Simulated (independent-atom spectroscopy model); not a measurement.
# Characterising HPbBrO on paper

Ahead of a measurement on HPbBrO, estimate its thin-foil X-ray spectrum, its X-ray refractive index, its electron mean free paths and its core-loss edges.

The numbers are computed with independent-atom spectroscopy model (version 2): independent atoms, textbook formulas over atomic cross sections; no chemical shifts or fine structure; level and line energies, yields and scattering factors come from tables.

## (1) What is given

- formula: HPbBrO
- density: 6.673 g/cm³ (from a deposited cell)
- molar mass: 304.11 g/mol
- atoms per volume: 52.9 per nm³

| element | atoms (%) | mass (%) |
| --- | --- | --- |
| H | 25.0 | 0.3 |
| Pb | 25.0 | 68.1 |
| Br | 25.0 | 26.3 |
| O | 25.0 | 5.3 |

## (2) X-ray lines from a thin foil

Model: thin-foil X-ray emission: photons = atoms x relativistic binary-encounter-Bethe cross section (averaged denominator) with Coster-Kronig feeding x tabulated yield and branching; no absorption or detector response; main K, L (from Ca) and M (from Gd) lines over 0.5 percent, close pairs merged.

Given to the script:

```json
{
  "elements": ["H", "Pb", "Br", "O"],
  "counts": [1, 1, 1, 1],
  "density": 6.673,
  "beam_energy": 60.0,
  "range_end": 20
}
```

Units: density in g/cm³, beam_energy in keV, range_end in keV.

## (3) δ and β against photon energy

Model: refractive index n = 1 - delta + i beta from Henke atomic scattering factors, independent atoms (rough under about 100 eV); 1/e length of the intensity, critical angle sqrt(2 delta) where beta is under 0.3 delta.

Given to the script:

```json
{
  "elements": ["H", "Pb", "Br", "O"],
  "counts": [1, 1, 1, 1],
  "density": 6.673,
  "photon_energy": [78.6, 91.84, 123.0, 676.8, 1740.0, 4110.0, 4510.8, 8047.8, 9251.7, 18400.0]
}
```

Units: density in g/cm³, photon_energy in eV.

## (4) Inelastic and elastic paths

Model: electron mean free paths: inelastic by TPP-2M with the stated gap parameter, elastic and transport from Dirac partial-wave cross sections of free atoms, attenuation length as the inelastic path times 1 - 0.738 albedo.

Given to the script:

```json
{
  "elements": ["H", "Pb", "Br", "O"],
  "counts": [1, 1, 1, 1],
  "density": 6.673,
  "electron_energy": [300.0, 1000.0, 1200.0, 2000.0, 4370.0, 5000.0, 5750.0, 10000.0],
  "valence_electrons": 18,
  "tpp_gap_parameter": 0.0
}
```

Units: density in g/cm³, electron_energy in eV, tpp_gap_parameter in eV.

## (5) Core-loss edges

Model: core-loss signal of a thin specimen = atoms x partial cross section (first Born, Dirac-Hartree-Slater continuum), each subshell from its own tabulated edge; single scattering, no white lines; K, p, d and f edges from 35 to 3200 eV, the lower partner alone where a pair is split widely.

Given to the script:

```json
{
  "elements": ["H", "Pb", "Br", "O"],
  "counts": [1, 1, 1, 1],
  "density": 6.673,
  "beam_energy": 200,
  "collection_angle": 20,
  "window": 100
}
```

Units: density in g/cm³, beam_energy in keV, collection_angle in mrad, window in eV.

**Question.** What will these runs give? Wanted: strongest thin-foil line; free-electron plasmon energy; strongest loss edge.

**Answer**, as computed:

| quantity | value |
| --- | --- |
| strongest thin-foil line | Pb Mα1+2, 2.347 keV |
| δ, β at 18400 eV | 3.32e-06, 3.15e-07 |
| 1/e length at 18400 eV | 17.0 μm |
| critical angle there | 0.148° |
| inelastic path at 1000 eV | 2.01 nm |
| attenuation length there | 1.66 nm |
| free-electron plasmon energy | 18.1 eV |
| strongest loss edge | Br M45, 69.00 eV |

In the thin-foil spectrum the strongest is Pb Mα1+2 at 2.347 keV; Pb gives 56 % of the summed signal with 25 % of the atoms. H shows nothing within the model's range and threshold. The 1/e length at 18400 eV is 530 times that at 78.60 eV. Three attenuation lengths at 1000 eV make 5.0 nm, the depth that gives 95 % of the signal at normal exit. Above that the inelastic path grows about as energy to the power 0.81. With the gap parameter at zero the paths are too short if the compound is an insulator. The strongest feature of the loss spectrum is Br M45 at 69.00 eV. With 25 % of the atoms, Br carries 64 % of the listed signal. Br M45 and Pb O23 lie only 14 eV apart and may overlap. Bonding is absent from the model, so shifts and fine structure near edges are missing.
